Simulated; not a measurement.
# WC (001): what the settings of a slab run do

Aim: change the settings of a slab run of WC (001), some on purpose to poor values, and see what happens to convergence, surface energy and work function.

Computed with an electronic-structure code (DFT PBE, scalar-relativistic, plane waves, PAW, unless a step's input says otherwise).

2 further runs of the same task are left out: 2 set aside as unsound or not needed.

## Step 1: The structure to begin with

Symmetry: P3m1, No. 156, trigonal system. Conventional cell: a = 2.922 Å, b = 2.922 Å, c = 24.965 Å, α = 90.00°, β = 90.00°, γ = 120.00°. C (site symmetry 3m) has 3 W at 2.21 Å as nearest neighbours. Around W (site symmetry 3m) lie 6 C at 2.21 Å. Around C (site symmetry 3m) lie 6 W at 2.21 Å. W (site symmetry 3m) has 3 C at 2.21 Å as nearest neighbours.

Structure file:

```cif
data_structure
_symmetry_space_group_name_H-M 'P3m1'
_symmetry_Int_Tables_number 156
_cell_length_a 2.9218
_cell_length_b 2.9218
_cell_length_c 24.9648
_cell_angle_alpha 90.000
_cell_angle_beta 90.000
_cell_angle_gamma 120.000
_cell_volume 184.57
loop_
_atom_site_label
_atom_site_type_symbol
_atom_site_symmetry_multiplicity
_atom_site_Wyckoff_symbol
_atom_site_fract_x
_atom_site_fract_y
_atom_site_fract_z
_atom_site_occupancy
C1 C 1 c 0.66667 0.33333 0.30042 1
W1 W 1 a 0.00000 0.00000 0.35745 1
C2 C 1 c 0.66667 0.33333 0.41447 1
W2 W 1 a 0.00000 0.00000 0.47149 1
C3 C 1 c 0.66667 0.33333 0.52851 1
W3 W 1 a 0.00000 0.00000 0.58553 1
C4 C 1 c 0.66667 0.33333 0.64255 1
W4 W 1 a 0.00000 0.00000 0.69958 1
```

It is a (001) slab, 10.0 Å thick as cut, with 15 Å of vacuum; its outer planes are W (top) and C (bottom), with the atoms at the bulk's places. The base run, made before with the input below, converged in 9 cycles: energy -42538.8828 eV, largest force 5.622 eV/Å, work function 4.92 eV (top face), 6.29 eV (bottom face), dipole along +c 0.056 e·Å per cell.

File input.yaml:

```yaml
crystal:
  lattice:
    - [2.9217716511, 0.0, 0.0]
    - [-1.4608858255, 2.5303284739, 0.0]
    - [0.0, 0.0, 24.9647655907]
  atoms:
    - { symbol: C, position: [0.6666666667, 0.3333333333, 0.3004234097] }
    - { symbol: W, position: [0.0, 0.0, 0.3574452926] }
    - { symbol: C, position: [0.6666666667, 0.3333333333, 0.4144671756] }
    - { symbol: W, position: [0.0, 0.0, 0.4714890585] }
    - { symbol: C, position: [0.6666666667, 0.3333333333, 0.5285109415] }
    - { symbol: W, position: [0.0, 0.0, 0.5855328244] }
    - { symbol: C, position: [0.6666666667, 0.3333333333, 0.6425547074] }
    - { symbol: W, position: [0.0, 0.0, 0.6995765903] }
basis:
  ecutwfc: 420
kpoints:
  mp_grid: { grid: [12, 12, 1] }
hamiltonian:
  xc: pbe
scf:
  occupations: { method: gaussian, width: 0.1 }
output:
  forces: true
  stress: true
  eigenvalues: true
  write_density: true
  write_potential: true
  elf: true
  volumetric_format: npy
efield:
  axis: 3
  dipole_correction: true
  ramp_width: 0.04
```

## Step 2: Try: the slab 3 repeats of the bulk cell thinner

The cell repeats along c, and a dipole correction in the vacuum removes the field between the copies.

File input.yaml:

```yaml
crystal:
  lattice:
    - [2.9217716511, 0.0, 0.0]
    - [-1.4608858255, 2.5303284739, 0.0]
    - [0.0, 0.0, 16.4235379415]
  atoms:
    - { symbol: C, position: [0.6666666667, 0.3333333333, 0.4566616539] }
    - { symbol: W, position: [0.0, 0.0, 0.5433383461] }
basis:
  ecutwfc: 420
kpoints:
  mp_grid: { grid: [12, 12, 1] }
hamiltonian:
  xc: pbe
scf:
  occupations: { method: gaussian, width: 0.1 }
  max_iter: 56
output:
  forces: true
  stress: true
  eigenvalues: true
efield:
  axis: 3
  dipole_correction: true
  ramp_width: 0.04
```

Command:

```sh
$ dft run input.yaml --threads 1 --pin off --max-ram 2560MiB --backend cpu --events-out ev --progress --plain --runs-dir out
```

Output (excerpt; [...] marks lines left out):

```text
Warning: RAYON_NUM_THREADS=1 ignored (pool sized by the plan → 1); use --threads N
[...]
Pseudopotentials: kind: paw
Pseudopotential: C, paw, valence charge 4, recommended cutoff 420 eV (normal), C.paw
Pseudopotential: W, paw, valence charge 14, recommended cutoff 420 eV (normal), W.paw
Functional definition: PBE
[...]
Crystal: 2 atoms, lattice volume = 121.420 Å³
Basis set: ecut = 420 eV, 2359 PW (Γ), exchange–correlation on 40×40×240 points (8 copies of the dense FFT grid, shifted against one another)
Bands: 13, of which v1, the nominal top of the filled ones, is band 9 counted from 1 (8 counted from 0)
Symmetry: 6 space group operations
Space group: P3m1 (ITA 156), of the structure as read, at distance tolerance 5.0e-5 Å
k-points: 19 of 144 (time reversal used)
[...]
SCF iter   1: F=—  HF=-10631.270910 eV  |F-HF|=—  |Δ(HF+E_count)|=         —  Δρ=1.61e-2  dr2=7.73e-1  ethr=1.77e-3  p=0.093 e·Å  D=1.38e-1 V/Å  ΔV_dip=-2.27 eV  dr2_dipole=1.63e-1  V_vac-E_F(+/−)=4.85/7.13 eV  ⟨swp⟩=6.9  Hψ=1554  notcnv=0
[...]
SCF iter   8: F=-10631.185149 eV  HF=-10631.185149 eV  |F-HF|=1.41e-7  |Δ(HF+E_count)|=   3.14e-7  Δρ=6.97e-6  dr2=8.99e-8  ethr=5.56e-10  p=0.030 e·Å  D=4.42e-2 V/Å  ΔV_dip=-0.73 eV  dr2_dipole=6.35e-9  V_vac-E_F(+/−)=5.29/6.01 eV  ⟨swp⟩=9.1  Hψ=1447  notcnv=0
[...]
SCF converged after 8 iterations
Free energy (F): -10631.185149 eV
[...]
E sigma→0 (E₀):  -10631.179558 eV
Entropy (-TS):   -0.011181 eV (-5.591 meV/atom)
Fermi energy:    -1.121132 eV
Dipole field:    D = 0.044082 V/Å  (p = 0.029579 e·Å, saw-weighted, corrected)
Work function:   Φ+ = 5.2893 eV   Φ− = 6.0133 eV
Levels:          The Fermi level and band energies are counted from a zero that moves with the ramp; work functions are not
[...]
--- Forces (eV/Å), atoms counted from 1 ---
  atom   1  C      0.00000000     0.00000000     6.15784292
  atom   2  W      0.00000000     0.00000000    -6.15764805
[...]
--- Stress (GPa, compression-positive) ---
       -3.219524       0.000000       0.000000
        0.000000      -3.219524      -0.000000
        0.000000      -0.000000     -11.566932
  P = ⅓ Tr σ = -6.0020 GPa (-60.020 kbar)
--- Band table (eV; the first three rows and the last of 19) ---
  k-point 0: bands = ["-74.7140", "-39.0965", "-38.5094", "-38.5094", "-12.1431", "-6.0571", "-2.1896", "-2.1896", "-1.6642", "0.1162", "0.7798", "0.7798", "3.8757"]
[...]
```

Run time: 5.7 s. Hardware: 1 thread of Intel Xeon at 2.50GHz (Skylake/Cascade Lake), shared host; peak memory 0.37 GiB.

From the log: work function 5.29 eV (top face), 6.01 eV (bottom face); dipole along +c 0.030 e·Å per cell.

## Step 3: Changed: vacuum of 5 Å

File input.yaml:

```yaml
crystal:
  lattice:
    - [2.9217716511, 0.0, 0.0]
    - [-1.4608858255, 2.5303284739, 0.0]
    - [0.0, 0.0, 14.9647655907]
  atoms:
    - { symbol: C, position: [0.6666666667, 0.3333333333, 0.1670590819] }
    - { symbol: W, position: [0.0, 0.0, 0.2621850585] }
    - { symbol: C, position: [0.6666666667, 0.3333333333, 0.3573110351] }
    - { symbol: W, position: [0.0, 0.0, 0.4524370117] }
    - { symbol: C, position: [0.6666666667, 0.3333333333, 0.5475629883] }
    - { symbol: W, position: [0.0, 0.0, 0.6426889649] }
    - { symbol: C, position: [0.6666666667, 0.3333333333, 0.7378149415] }
    - { symbol: W, position: [0.0, 0.0, 0.8329409181] }
basis:
  ecutwfc: 420
kpoints:
  mp_grid: { grid: [12, 12, 1] }
hamiltonian:
  xc: pbe
scf:
  occupations: { method: gaussian, width: 0.1 }
output:
  forces: true
  stress: true
  eigenvalues: true
efield:
  axis: 3
  dipole_correction: true
  ramp_width: 0.04
```

Command:

```sh
$ dft run input.yaml --threads 1 --pin off --max-ram 2560MiB --backend cpu --events-out ev --progress --plain --runs-dir out
```

Output (excerpt; [...] marks lines left out):

```text
[...]
SCF converged after 11 iterations
Free energy (F): -42538.868605 eV
[...]
E sigma→0 (E₀):  -42538.860988 eV
Entropy (-TS):   -0.015233 eV (-1.904 meV/atom)
Fermi energy:    14.187142 eV
Dipole field:    D = 0.172535 V/Å  (p = 0.105489 e·Å, saw-weighted, corrected)
Work function:   Φ+ = 2.0660 eV (in doubt: plateau slope 1.6e1 eV/Å)   Φ− = 6.3581 eV (in doubt: plateau slope 2.8e0 eV/Å)
Levels:          The Fermi level and band energies are counted from a zero that moves with the ramp; work functions are not
Vacuum region:   at the solve's end the planar-averaged density reaches 1.04e-1 e/Å³ inside the ramp window [0.9132, 0.0868] (bound 1e-5 e/Å³)
[...]
--- Forces (eV/Å), atoms counted from 1 ---
  atom   1  C      0.00000000     0.00000000     4.72096045
  atom   2  W     -0.00000000    -0.00000000    -5.61238551
  atom   3  C      0.00000000     0.00000000     0.95147277
  atom   4  W      0.00000000    -0.00000000    -0.33012853
  atom   5  C      0.00000000     0.00000000     0.24549447
  atom   6  W      0.00000000    -0.00000000     0.14262924
  atom   7  C      0.00000000     0.00000000     0.82308784
  atom   8  W      0.00000000    -0.00000000    -1.06238382
[...]
--- Stress (GPa, compression-positive) ---
       -4.586564       0.000000      -0.000000
        0.000000      -4.586564      -0.000000
       -0.000000      -0.000000      -9.794195
  P = ⅓ Tr σ = -6.3224 GPa (-63.224 kbar)
--- Band table (eV; the first three rows and the last of 19) ---
[...]
```

It took 18 s on 1 thread of Intel Xeon at 2.50GHz (Skylake/Cascade Lake), shared host; peak memory 0.38 GiB.

From the log: work function 2.07 eV (top face), 6.36 eV (bottom face); dipole along +c 0.105 e·Å per cell. The log marks the vacuum level as in doubt, so these levels are not sound.

## Step 4: Changed: dipole ramp at c = 0.74

File input.yaml:

```yaml
crystal:
  lattice:
    - [2.9217716511, 0.0, 0.0]
    - [-1.4608858255, 2.5303284739, 0.0]
    - [0.0, 0.0, 24.9647655907]
  atoms:
    - { symbol: C, position: [0.6666666667, 0.3333333333, 0.3004234097] }
    - { symbol: W, position: [0.0, 0.0, 0.3574452926] }
    - { symbol: C, position: [0.6666666667, 0.3333333333, 0.4144671756] }
    - { symbol: W, position: [0.0, 0.0, 0.4714890585] }
    - { symbol: C, position: [0.6666666667, 0.3333333333, 0.5285109415] }
    - { symbol: W, position: [0.0, 0.0, 0.5855328244] }
    - { symbol: C, position: [0.6666666667, 0.3333333333, 0.6425547074] }
    - { symbol: W, position: [0.0, 0.0, 0.6995765903] }
basis:
  ecutwfc: 420
kpoints:
  mp_grid: { grid: [12, 12, 1] }
hamiltonian:
  xc: pbe
scf:
  occupations: { method: gaussian, width: 0.1 }
  max_iter: 81
output:
  forces: true
  stress: true
  eigenvalues: true
efield:
  axis: 3
  dipole_correction: true
  ramp_width: 0.04
  ramp_position: 0.74
```

Command:

```sh
$ dft run input.yaml --threads 1 --pin off --max-ram 2560MiB --backend cpu --events-out ev --progress --plain --runs-dir out
```

Output (excerpt; [...] marks lines left out):

```text
[...]
SCF converged after 22 iterations
Free energy (F): -42536.104861 eV
[...]
E sigma→0 (E₀):  -42536.097357 eV
Entropy (-TS):   -0.015007 eV (-1.876 meV/atom)
Fermi energy:    0.596784 eV
Dipole field:    D = 1.288533 V/Å  (p = 1.314270 e·Å, saw-weighted, corrected)
Work function:   Φ+ = -15.5254 eV (in doubt: plateau slope 2.2e1 eV/Å)   Φ− = 25.9829 eV (in doubt: plateau slope 1.7e0 eV/Å)
Levels:          The Fermi level and band energies are counted from a zero that moves with the ramp; work functions are not
Vacuum region:   at the solve's end the planar-averaged density reaches 1.45e0 e/Å³ inside the ramp window [0.6999, 0.8201] (bound 1e-5 e/Å³)
[...]
--- Forces (eV/Å), atoms counted from 1 ---
  atom   1  C      0.00000000    -0.00000000     4.69162044
  atom   2  W      0.00000000    -0.00000000    -5.62219157
  atom   3  C      0.00000000    -0.00000000     0.95201145
  atom   4  W     -0.00000000    -0.00000000    -0.33703350
  atom   5  C      0.00000000    -0.00000000     0.27691806
  atom   6  W      0.00000000    -0.00000000     0.04521136
  atom   7  C      0.00000000    -0.00000000     0.98474461
  atom   8  W      0.00000000    -0.00000000   -11.39747093
[...]
--- Stress (GPa, compression-positive) ---
       -1.657127      -0.000000      -0.000000
       -0.000000      -1.657127       0.000000
       -0.000000       0.000000       4.279285
  P = ⅓ Tr σ = 0.3217 GPa (3.217 kbar)
--- Band table (eV; the first three rows and the last of 19) ---
[...]
```

Wall time 2.9 min (1 thread of Intel Xeon at 2.50GHz (Skylake/Cascade Lake), shared host); peak memory 0.44 GiB.

Read from this run: work function -15.53 eV (top face), 25.98 eV (bottom face); dipole along +c 1.314 e·Å per cell. The log marks the vacuum level as in doubt, so these levels are not sound.

## Step 5: Changed: spin: collinear

input.yaml, as its differences from that of step 4:

```diff
@@ -6,3 +6,3 @@
   atoms:
-    - { symbol: C, position: [0.6666666667, 0.3333333333, 0.3004234097] }
+    - { symbol: C, position: [0.6666666667, 0.3333333333, 0.3004234097], spin: 1.0 }
     - { symbol: W, position: [0.0, 0.0, 0.3574452926] }
@@ -13,3 +13,3 @@
     - { symbol: C, position: [0.6666666667, 0.3333333333, 0.6425547074] }
-    - { symbol: W, position: [0.0, 0.0, 0.6995765903] }
+    - { symbol: W, position: [0.0, 0.0, 0.6995765903], spin: 1.0 }
 basis:
@@ -22,3 +22,2 @@
   occupations: { method: gaussian, width: 0.1 }
-  max_iter: 81
 output:
@@ -27,2 +26,9 @@
   eigenvalues: true
+  populations: true
+  write_density: true
+  write_potential: true
+  elf: true
+  volumetric_format: npy
+magnetization:
+  spin_polarized: true
 efield:
@@ -31,2 +37 @@
   ramp_width: 0.04
-  ramp_position: 0.74
```

Command:

```sh
$ dft run input.yaml --threads 1 --pin off --max-ram 2560MiB --backend cpu --events-out ev --progress --plain --runs-dir out
```

Output (excerpt; [...] marks lines left out):

```text
[...]
WARN: the starting moments were not kept: the SCF closed with an absolute magnetisation of 1.9e-5 μB, where they sum to 2 μB in size (2 sites). That is at most 0.1 of that sum. Measured as dr2_m measures the in/out step, that magnetisation stands 3.7e-11 eV from none, at or under the [...]
WARN: The input density's exchange-correlation potential varies sharply where the density is thin. Do not read a vacuum level from v_tot or v_xc, or from such a field of the output density. On a cell that repeats whose density bears no net charge and no dipole along the vacuum's axis use [...]
SCF converged after 15 iterations
Magnetization: -0.0000 μB (36.0000 up, 36.0000 down)
Absolute magnetization: 0.0000 μB (∫|ρ↑−ρ↓|, with the PAW one-centre terms)
Spin contamination: 0.0000 ħ² per cell (⟨S²⟩ above its minimum at these occupations)
[...]
Free energy (F): -42538.890173 eV
[...]
E sigma→0 (E₀):  -42538.882757 eV
Entropy (-TS):   -0.014832 eV (-1.854 meV/atom)
Fermi energy:    6.270880 eV
Dipole field:    D = 0.055024 V/Å  (p = 0.056123 e·Å, saw-weighted, corrected)
Work function:   Φ+ = 4.9180 eV   Φ− = 6.2917 eV
Levels:          The Fermi level and band energies are counted from a zero that moves with the ramp; work functions are not
[...]
--- Forces (eV/Å), atoms counted from 1 ---
  atom   1  C      0.00000000     0.00000000     4.75505206
  atom   2  W      0.00000000    -0.00000000    -5.62177509
  atom   3  C      0.00000000    -0.00000000     0.96504145
  atom   4  W      0.00000000    -0.00000000    -0.34679140
  atom   5  C      0.00000000    -0.00000000     0.23862627
  atom   6  W      0.00000000    -0.00000000     0.15927072
  atom   7  C      0.00000000    -0.00000000     0.82187462
  atom   8  W      0.00000000    -0.00000000    -0.97129802
[...]
--- Stress (GPa, compression-positive) ---
       -2.750612      -0.000000      -0.000000
       -0.000000      -2.750612       0.000000
       -0.000000       0.000000      -5.992281
  P = ⅓ Tr σ = -3.8312 GPa (-38.312 kbar)
--- Band table (eV; the first three rows and the last of 38) ---
[...]
--- Löwdin populations: 8 sites ---
  site symbol       q [e]    m [muB]
     0      C      4.3321     0.0000
     1      W     13.1955     0.0000
     2      C      4.7335    -0.0000
     3      W     13.2011     0.0000
     4      C      4.7297     0.0000
     5      W     13.1962    -0.0000
     6      C      4.6925    -0.0000
     7      W     13.5337    -0.0000
  spilling = 0.005356 (of n_electrons = 72.000000)
```

Wall time 1.8 min (1 thread of Intel Xeon at 2.50GHz (Skylake/Cascade Lake), shared host); peak memory 0.57 GiB.

Read from this run: work function 4.92 eV (top face), 6.29 eV (bottom face); dipole along +c 0.056 e·Å per cell.

## Step 6: Changed: occupations gaussian 0.5 eV

File input.yaml:

```yaml
crystal:
  lattice:
    - [2.9217716511, 0.0, 0.0]
    - [-1.4608858255, 2.5303284739, 0.0]
    - [0.0, 0.0, 24.9647655907]
  atoms:
    - { symbol: C, position: [0.6666666667, 0.3333333333, 0.3004234097] }
    - { symbol: W, position: [0.0, 0.0, 0.3574452926] }
    - { symbol: C, position: [0.6666666667, 0.3333333333, 0.4144671756] }
    - { symbol: W, position: [0.0, 0.0, 0.4714890585] }
    - { symbol: C, position: [0.6666666667, 0.3333333333, 0.5285109415] }
    - { symbol: W, position: [0.0, 0.0, 0.5855328244] }
    - { symbol: C, position: [0.6666666667, 0.3333333333, 0.6425547074] }
    - { symbol: W, position: [0.0, 0.0, 0.6995765903] }
basis:
  ecutwfc: 420
kpoints:
  mp_grid: { grid: [12, 12, 1] }
hamiltonian:
  xc: pbe
scf:
  occupations: { method: gaussian, width: 0.5 }
output:
  forces: true
  stress: true
  eigenvalues: true
efield:
  axis: 3
  dipole_correction: true
  ramp_width: 0.04
```

Command:

```sh
$ dft run input.yaml --threads 1 --pin off --max-ram 2560MiB --backend cpu --events-out ev --progress --plain --runs-dir out
```

Output (excerpt; [...] marks lines left out):

```text
[...]
SCF converged after 9 iterations
Free energy (F): -42539.072896 eV
[...]
E sigma→0 (E₀):  -42538.874715 eV
Entropy (-TS):   -0.396362 eV (-49.545 meV/atom)
Fermi energy:    6.260981 eV
Dipole field:    D = 0.060772 V/Å  (p = 0.061986 e·Å, saw-weighted, corrected)
Work function:   Φ+ = 4.8869 eV   Φ− = 6.4041 eV
Levels:          The Fermi level and band energies are counted from a zero that moves with the ramp; work functions are not
[...]
--- Forces (eV/Å), atoms counted from 1 ---
  atom   1  C      0.00000000    -0.00000000     4.19016295
  atom   2  W     -0.00000000    -0.00000000    -4.95146109
  atom   3  C     -0.00000000    -0.00000000     0.81458562
  atom   4  W      0.00000000    -0.00000000    -0.26870160
  atom   5  C      0.00000000    -0.00000000     0.18802070
  atom   6  W      0.00000000    -0.00000000     0.23153327
  atom   7  C      0.00000000    -0.00000000     0.79583767
  atom   8  W      0.00000000    -0.00000000    -0.99995926
[...]
--- Stress (GPa, compression-positive) ---
       -2.711410      -0.000000      -0.000000
       -0.000000      -2.711410       0.000000
       -0.000000       0.000000      -5.491073
  P = ⅓ Tr σ = -3.6380 GPa (-36.380 kbar)
--- Band table (eV; the first three rows and the last of 19) ---
[...]
```

Wall time 27 s (1 thread of Intel Xeon at 2.50GHz (Skylake/Cascade Lake), shared host); peak memory 0.44 GiB.

Read from this run: work function 4.89 eV (top face), 6.40 eV (bottom face); dipole along +c 0.062 e·Å per cell.

## Step 7: Try: the slab 2 repeats of the bulk cell thicker

File input.yaml:

```yaml
crystal:
  lattice:
    - [2.9217716511, 0.0, 0.0]
    - [-1.4608858255, 2.5303284739, 0.0]
    - [0.0, 0.0, 30.6589173567]
  atoms:
    - { symbol: C, position: [0.6666666667, 0.3333333333, 0.2446270334] }
    - { symbol: W, position: [0.0, 0.0, 0.2910584819] }
    - { symbol: C, position: [0.6666666667, 0.3333333333, 0.3374899303] }
    - { symbol: W, position: [0.0, 0.0, 0.3839213788] }
    - { symbol: C, position: [0.6666666667, 0.3333333333, 0.4303528273] }
    - { symbol: W, position: [0.0, 0.0, 0.4767842758] }
    - { symbol: C, position: [0.6666666667, 0.3333333333, 0.5232157242] }
    - { symbol: W, position: [0.0, 0.0, 0.5696471727] }
    - { symbol: C, position: [0.6666666667, 0.3333333333, 0.6160786212] }
    - { symbol: W, position: [0.0, 0.0, 0.6625100697] }
    - { symbol: C, position: [0.6666666667, 0.3333333333, 0.7089415181] }
    - { symbol: W, position: [0.0, 0.0, 0.7553729666] }
basis:
  ecutwfc: 420
kpoints:
  mp_grid: { grid: [12, 12, 1] }
hamiltonian:
  xc: pbe
scf:
  occupations: { method: gaussian, width: 0.1 }
output:
  forces: true
  stress: true
  eigenvalues: true
  write_density: true
  write_potential: true
  elf: true
  volumetric_format: npy
efield:
  axis: 3
  dipole_correction: true
  ramp_width: 0.04
```

Command:

```sh
$ dft run input.yaml --threads 1 --pin off --max-ram 2560MiB --backend cpu --events-out ev --progress --plain --runs-dir out
```

Output (excerpt; [...] marks lines left out):

```text
[...]
WARN: The input density's exchange-correlation potential varies sharply where the density is thin. Do not read a vacuum level from v_tot or v_xc, or from such a field of the output density. On a cell that repeats whose density bears no net charge and no dipole along the vacuum's axis use [...]
SCF converged after 10 iterations
Free energy (F): -63811.011675 eV
[...]
E sigma→0 (E₀):  -63811.002640 eV
Entropy (-TS):   -0.018070 eV (-1.506 meV/atom)
Fermi energy:    8.896987 eV
Dipole field:    D = 0.044951 V/Å  (p = 0.056307 e·Å, saw-weighted, corrected)
Work function:   Φ+ = 4.9042 eV   Φ− = 6.2823 eV
Levels:          The Fermi level and band energies are counted from a zero that moves with the ramp; work functions are not
[...]
--- Forces (eV/Å), atoms counted from 1 ---
  atom   1  C      0.00000000     0.00000000     4.69200579
  atom   2  W      0.00000000     0.00000000    -5.50757666
  atom   3  C      0.00000000     0.00000000     0.80751861
  atom   4  W      0.00000000     0.00000000    -0.07364009
  atom   5  C      0.00000000     0.00000000     0.05726414
  atom   6  W      0.00000000     0.00000000    -0.02435469
  atom   7  C      0.00000000     0.00000000     0.09989703
  atom   8  W      0.00000000     0.00000000    -0.15018702
[...]
--- Stress (GPa, compression-positive) ---
       -2.095822       0.000000      -0.000000
        0.000000      -2.095822      -0.000000
       -0.000000      -0.000000      -5.006113
  P = ⅓ Tr σ = -3.0659 GPa (-30.659 kbar)
--- Band table (eV; the first three rows and the last of 19) ---
[...]
```

Run time: 77 s. Hardware: 1 thread of Intel Xeon at 2.50GHz (Skylake/Cascade Lake), shared host; peak memory 0.55 GiB.

This gives work function 4.90 eV (top face), 6.28 eV (bottom face); dipole along +c 0.056 e·Å per cell.

(Part 1 of 2 ends here.)
